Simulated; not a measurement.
# KMnF3 (Pm-3m): the volume at zero pressure, part 2 of 2

Aim: the volume at which the pressure of KMnF3 (Pm-3m) vanishes.

DFT PBE, scalar-relativistic, plane waves, PAW. The steps go on from the part before.

### Step 4. A new volume, run 3

Contents of input.yaml:

```yaml
crystal:
  lattice:
    - [4.2522168527, 0.0, 0.0]
    - [0.0, 4.2522168527, 0.0]
    - [0.0, 0.0, 4.2522168527]
  atoms:
    - { symbol: K, position: [0.5, 0.5, 0.5] }
    - { symbol: Mn, position: [0.0, 0.0, 0.0], spin: 4.59 }
    - { symbol: F, position: [0.5, 0.0, 0.0] }
    - { symbol: F, position: [0.0, 0.5, 0.0] }
    - { symbol: F, position: [0.0, 0.0, 0.5] }
basis:
  ecutwfc: 420
  ecutrho_ratio: 4
kpoints:
  mp_grid: { grid: [8, 8, 8] }
hamiltonian:
  xc: pbe
scf:
  occupations: { method: gaussian, width: 0.05 }
output:
  forces: true
  stress: true
  eigenvalues: true
  populations: true
magnetization:
  spin_polarized: true
```

Run with:

```console
$ dft run input.yaml --threads 2 --pin off --max-ram 5120MiB --backend cpu --events-out ev --progress --plain --runs-dir out
```

What it wrote:

```text
Warning: RAYON_NUM_THREADS=2 ignored (pool sized by the plan → 2); use --threads N
Engine: dft, x86_64-unknown-linux-gnu
Pseudopotentials: kind: paw
Pseudopotential: K, paw, valence charge 9, recommended cutoff 420 eV (normal), K.paw
Pseudopotential: Mn, paw, valence charge 15, recommended cutoff 420 eV (normal), Mn.paw
Pseudopotential: F, paw, valence charge 7, recommended cutoff 420 eV (normal), F.paw
Functional definition: PBE
  parameter kappa = 0.804
  parameter beta = 0.06672455060314922
  exchange = pbe_x(kappa = kappa, mu = beta*pi^2/3)
  correlation = pbe_c(beta = beta)
Crystal: 5 atoms, lattice volume = 76.886 Å³
Basis set: ecut = 420 eV, 1503 PW (Γ), exchange–correlation on 60×60×60 points (8 copies of the dense FFT grid, shifted against one another)
Bands: 30, of which v1, the nominal top of the filled ones, is band 23 counted from 1 (22 counted from 0)
Symmetry: 48 space group operations
Space group: Pm-3m (ITA 221), of the structure as read, at distance tolerance 4.3e-5 Å
Magnetic group: BNS 221.92 (UNI 1594), of the structure as read, at distance tolerance 4.3e-5 Å
k-points: 35 of 512
Non-local potential: K, projectors of the file, l = 0: 3, l = 1: 2, l = 2: 2
Non-local potential: Mn, projectors of the file, l = 0: 3, l = 1: 2, l = 2: 3, l = 3: 1
Non-local potential: F, projectors of the file, l = 0: 2, l = 1: 2, l = 2: 1
PAW form: soft (Blöchl's): semilocal exchange-correlation on the pseudo side does not see the compensation charge
PAW one-centre angular grid: K, 110 points (default); XC on 64 Gauss nodes
PAW one-centre angular grid: Mn, 590 points (default); XC on 64 Gauss nodes
PAW one-centre angular grid: F, 110 points (default); XC on 64 Gauss nodes
Initial density: superposition of atomic densities (chi_scale 0.1, normalization cell, long waves kept (reshape's long-wave potential 0.00 eV rms))
Starting moments: Σ|m| = 4.59 μB on 1 of 5 sites
Initial wavefunctions: pseudopotential atomic-orbital guess
Functional: x = pbe(κ = 0.804, μ = 0.2195149727645171), c = pbe(β = 0.06672455060314922)
SCF iter   1: F=—  HF=-7874.384750 eV  |F-HF|=—  |Δ(HF+E_count)|=         —  Δρ=1.69e-1 (↑1.30e-1 ↓1.69e-1)  dr2=6.09e1  dr2_m=4.00e-1  M=4.167 μB ∫|m|=4.167 μB  β_m=0.30  ethr=3.10e-3  ⟨swp⟩=6.4  Hψ=9092  notcnv=0
Mixer restart at iter 1: flushing history
preconditioner: auto → Resta (q_TF=auto, 2.495 Å⁻¹)  ε∞=5.2  [insulator: Δε(μ)=0.125 eV  Ē_g=12.276 eV  σ=0.050 eV  W_gap=0.77  n_scr=18 (ndim 8)  ℏωp=25.1 eV  f_vac=0.015  D(μ)=1.29/eV (n_scr^D=6)  ε∞_Penn≈5.2]
spin=Collinear: Resta preconditioning applied to the charge; magnetization (m = ρ↑ − ρ↓) channel mixes plain (no charge-response kernel on spin).
SCF iter   2: F=—  HF=-7867.168114 eV  |F-HF|=—  |Δ(HF+E_count)|=    7.22e0  Δρ=4.81e-2 (↑4.81e-2 ↓2.33e-2)  dr2=2.65e0  dr2_m=5.40e-1  M=5.000 μB ∫|m|=5.000 μB  β_m=0.32  ethr=3.10e-3  ⟨swp⟩=3.8  Hψ=5285  notcnv=0  defer=187
SCF iter   3: F=—  HF=-7866.551859 eV  |F-HF|=—  |Δ(HF+E_count)|=   6.16e-1  Δρ=2.89e-2 (↑2.89e-2 ↓1.70e-2)  dr2=1.08e0  dr2_m=2.11e-1  M=5.000 μB ∫|m|=5.001 μB  β_m=0.58  ethr=3.10e-3  ⟨swp⟩=2.1  Hψ=3163  notcnv=0  defer=198
SCF iter   4: F=—  HF=-7866.143918 eV  |F-HF|=—  |Δ(HF+E_count)|=   4.08e-1  Δρ=5.85e-3 (↑5.26e-3 ↓5.85e-3)  dr2=6.61e-2  dr2_m=8.50e-4  M=5.000 μB ∫|m|=5.007 μB  β_m=0.79  ethr=2.40e-3  ⟨swp⟩=3.0  Hψ=4520  notcnv=0  defer=195
SCF iter   5: F=—  HF=-7866.163324 eV  |F-HF|=—  |Δ(HF+E_count)|=   1.94e-2  Δρ=2.52e-3 (↑1.59e-3 ↓2.52e-3)  dr2=1.04e-2  dr2_m=3.52e-4  M=5.000 μB ∫|m|=5.007 μB  β_m=0.84  ethr=1.47e-4  ⟨swp⟩=3.1  Hψ=4072  notcnv=0  defer=189
SCF iter   6: F=—  HF=-7866.163129 eV  |F-HF|=—  |Δ(HF+E_count)|=   1.95e-4  Δρ=8.41e-4 (↑7.65e-4 ↓8.41e-4)  dr2=1.50e-3  dr2_m=2.59e-5  M=5.000 μB ∫|m|=5.006 μB  β_m=0.76  ethr=2.31e-5  ⟨swp⟩=2.4  Hψ=3662  notcnv=0  defer=189
SCF iter   7: F=—  HF=-7866.162787 eV  |F-HF|=—  |Δ(HF+E_count)|=   3.41e-4  Δρ=4.80e-4 (↑4.80e-4 ↓3.48e-4)  dr2=2.33e-4  dr2_m=7.03e-5  M=5.000 μB ∫|m|=5.006 μB  β_m=0.88  ethr=3.34e-6  ⟨swp⟩=2.0  Hψ=3868  notcnv=0  defer=189
SCF iter   8: F=—  HF=-7866.162839 eV  |F-HF|=—  |Δ(HF+E_count)|=   5.17e-5  Δρ=5.68e-5 (↑5.68e-5 ↓4.35e-5)  dr2=6.28e-6  dr2_m=7.82e-7  M=5.000 μB ∫|m|=5.006 μB  β_m=0.90  ethr=5.18e-7  ⟨swp⟩=2.3  Hψ=3385  notcnv=0  defer=189
SCF iter   9: F=—  HF=-7866.162719 eV  |F-HF|=—  |Δ(HF+E_count)|=   1.20e-4  Δρ=2.78e-5 (↑2.78e-5 ↓1.70e-5)  dr2=1.33e-6  dr2_m=6.09e-8  M=5.000 μB ∫|m|=5.006 μB  β_m=0.95  ethr=1.40e-8  ⟨swp⟩=2.0  Hψ=3675  notcnv=0  defer=189
SCF iter  10: F=—  HF=-7866.162719 eV  |F-HF|=—  |Δ(HF+E_count)|=   2.23e-8  Δρ=1.05e-5 (↑1.05e-5 ↓4.84e-6)  dr2=8.01e-8  dr2_m=1.72e-8  M=5.000 μB ∫|m|=5.006 μB  β_m=0.98  ethr=2.95e-9  ⟨swp⟩=2.5  Hψ=3474  notcnv=0  defer=189
iter 11 met the thresholds in force, and the SCF goes on: an eigenvalue changes by 0.20 meV, over its tolerance of 0.06 meV (output.eigenvalues, Limitations)
SCF iter  11: F=-7866.162719 eV  HF=-7866.162719 eV  |F-HF|=5.68e-9  |Δ(HF+E_count)|=   5.73e-9  Δρ=1.41e-6 (↑1.23e-6 ↓1.41e-6)  dr2=5.87e-9  dr2_m=1.14e-10  M=5.000 μB ∫|m|=5.006 μB  β_m=0.99  ethr=1.78e-10  ⟨swp⟩=8.0  Hψ=9155  notcnv=0
SCF iter  12: F=-7866.162719 eV  HF=-7866.162719 eV  |F-HF|=8.56e-10  |Δ(HF+E_count)|=   6.61e-9  Δρ=4.86e-7 (↑4.86e-7 ↓3.98e-7)  dr2=6.92e-10  dr2_m=4.00e-12  M=5.000 μB ∫|m|=5.006 μB  ethr=1.31e-11  ⟨swp⟩=1.0  Hψ=5480  notcnv=0
SCF 1 converged in 12 iterations: F = -7866.162719 eV  dr2 = 6.92e-10
SCF converged after 12 iterations
an eigenvalue changed by more than its tolerance at an iteration that met the thresholds in force, so the SCF went on 1 time: the last check found none over its tolerance
Magnetization: 5.0000 μB (25.0000 up, 20.0000 down)
Absolute magnetization: 5.0062 μB (∫|ρ↑−ρ↓|, with the PAW one-centre terms)
Spin contamination: 0.0036 ħ² per cell (⟨S²⟩ above its minimum at these occupations)
Per-site moments (μB) at R_I (Å): [(0.00047629772473485393, 1.2402931907932042), (4.196353180708558, 0.877019725869375), (0.0747888732766517, 0.877019725869375), (0.07478887327665341, 0.877019725869375), (0.07478887327665316, 0.877019725869375)]
Free energy (F): -7866.162719 eV
Harris-Foulkes:  -7866.162719 eV  (|F-HF|=8.56e-10)
Internal energy: -7866.162719 eV  (E = F + TS)
E sigma→0 (E₀):  -7866.162719 eV
Fermi energy:    7.396954 eV
--- Per-component energies (eV) ---
  E_band       = -540.349747
  E_kinetic    = 1171.772153
  E_local      = -5034.218807  (includes V_loc(G=0)·N_el)
  E_nonlocal   = 489.708610
  E_hartree    = 1992.679263
  E_xc         = -485.292102
  E_vxc        = -613.064307  (∫ρ·V_xc dr)
  E_paw        = -2692.809841  (= ΣΔE_a)
  E_vpaw       = -539.913179  (= ΣTr[D̂ρ^β])
  E_aug_tail   = 0.006103  (compensation charges beyond the density's cutoff)
  E_ewald      = -3308.008098
  E_smearing   = -0.000000  (= −TS)
  E_closure    = 0.000000  (closes the sum)
  Σ components = -7866.162719   (vs F -7866.162719, Δ=0.00e0)
--- Forces (eV/Å), atoms counted from 1 ---
  atom   1  K      0.00000000    -0.00000000     0.00000000
  atom   2  Mn    -0.00000000    -0.00000000     0.00000000
  atom   3  F     -0.00000000    -0.00000000    -0.00000000
  atom   4  F      0.00000000     0.00000000     0.00000000
  atom   5  F      0.00000000    -0.00000000     0.00000000
  max |Σ_I F_I| component: 5.30e-29 eV/Å
--- Stress (GPa, compression-positive) ---
        0.000190       0.000000       0.000000
       -0.000000       0.000190       0.000000
        0.000000       0.000000       0.000190
  P = ⅓ Tr σ = 0.0002 GPa (0.002 kbar)
--- Band table (eV; the first three rows and the last of 70) ---
  k-point 0 ↑: bands = ["-74.6738", "-43.4500", "-43.4500", "-43.4500", "-23.7674", "-17.5092", "-17.1260", "-17.1260", "-7.2363", "-7.2363", "-7.2363", "0.1746", "0.1746", "0.1746", "1.7120", "1.7120", "1.7120", "1.8503", "1.8503", "1.8503", "4.1534", "4.1534", "4.1534", "4.7343", "4.7343", "8.0585", "12.1324", "12.1324", "14.2025", "14.3125"]
  k-point 1 ↑: bands = ["-74.6737", "-43.4503", "-43.4500", "-43.4500", "-23.7661", "-17.4951", "-17.1320", "-17.1254", "-7.2388", "-7.2331", "-7.2331", "0.0708", "0.1902", "0.1902", "1.6506", "1.6506", "1.6766", "1.6895", "1.8175", "1.8175", "4.1556", "4.2424", "4.2424", "4.7351", "4.9342", "8.3120", "12.2319", "12.2377", "14.1845", "14.2805"]
  k-point 2 ↑: bands = ["-74.6737", "-43.4510", "-43.4500", "-43.4500", "-23.7628", "-17.4592", "-17.1480", "-17.1240", "-7.2447", "-7.2254", "-7.2254", "-0.1853", "0.2328", "0.2328", "1.3647", "1.4748", "1.4748", "1.6336", "1.7778", "1.7778", "4.1607", "4.4402", "4.4402", "4.7369", "5.3052", "9.0172", "12.3293", "12.5012", "14.2080", "14.2080"]
  k-point 34 ↓: bands = ["-69.6094", "-38.4917", "-38.4917", "-38.4917", "-23.7455", "-17.0344", "-17.0344", "-17.0344", "-7.3286", "-7.3286", "-7.3286", "-0.8147", "0.6131", "0.6131", "0.7884", "0.7884", "0.7884", "2.2937", "2.2937", "2.2937", "9.2444", "9.2444", "9.2444", "10.6961", "10.6961", "12.2393", "12.2393", "12.2393", "14.7083", "15.4269"]
--- Löwdin populations: 5 sites ---
  site symbol       q [e]    m [muB]
     0      K      8.1782     0.0019
     1     Mn     13.6177     4.7201
     2      F      7.6817     0.0861
     3      F      7.6817     0.0861
     4      F      7.6817     0.0861
  spilling = 0.003532 (of n_electrons = 45.000000)
```

It took 3.8 s on 2 threads of AMD EPYC 9R45 (Zen 5), shared host; peak memory 0.48 GiB.

Result: volume 15.377 Å³/atom, pressure 0.00 GPa, mesh gap 1.33 eV, moments in the atoms' spheres Mn 4.20; F 0.07 μB.

### Step 5. The runs together

| run | functional | volume (Å³/atom) | pressure (GPa) | energy from the first of its functional (meV/atom) | k mesh |
| --- | --- | --- | --- | --- | --- |
| 1 | PBE | 14.705 | 3.07 | 0.0 | 8×8×8 |
| 2 | PBE | 15.006 | 1.60 | -4.4 | 8×8×8 |
| 3 | PBE | 15.377 | 0.00 | -6.2 | 8×8×8 |

### Step 6. What came out

The summary covers parts 1 to 2. Changes of volume or cell count from the first structure of part 1.

| quantity | value |
| --- | --- |
| volume | 15.377 Å³/atom |
| pressure | 0.00 GPa |
| conventional cell | a = 4.252 Å, b = 4.252 Å, c = 4.252 Å, α = 90.00°, β = 90.00°, γ = 90.00° |
| gap on the mesh | 1.33 eV |
| moments in the spheres | Mn 4.20; F 0.07 μB |

In words: The volume went from 14.70 to 15.38 Å³/atom (+4.6 %), where 0.00 GPa is left. Only the order of the starting moments is followed; others weren't tried in this session.

These are semilocal Kohn-Sham gaps, which aren't the measured quantity. Such gaps usually fall short of the measured ones.
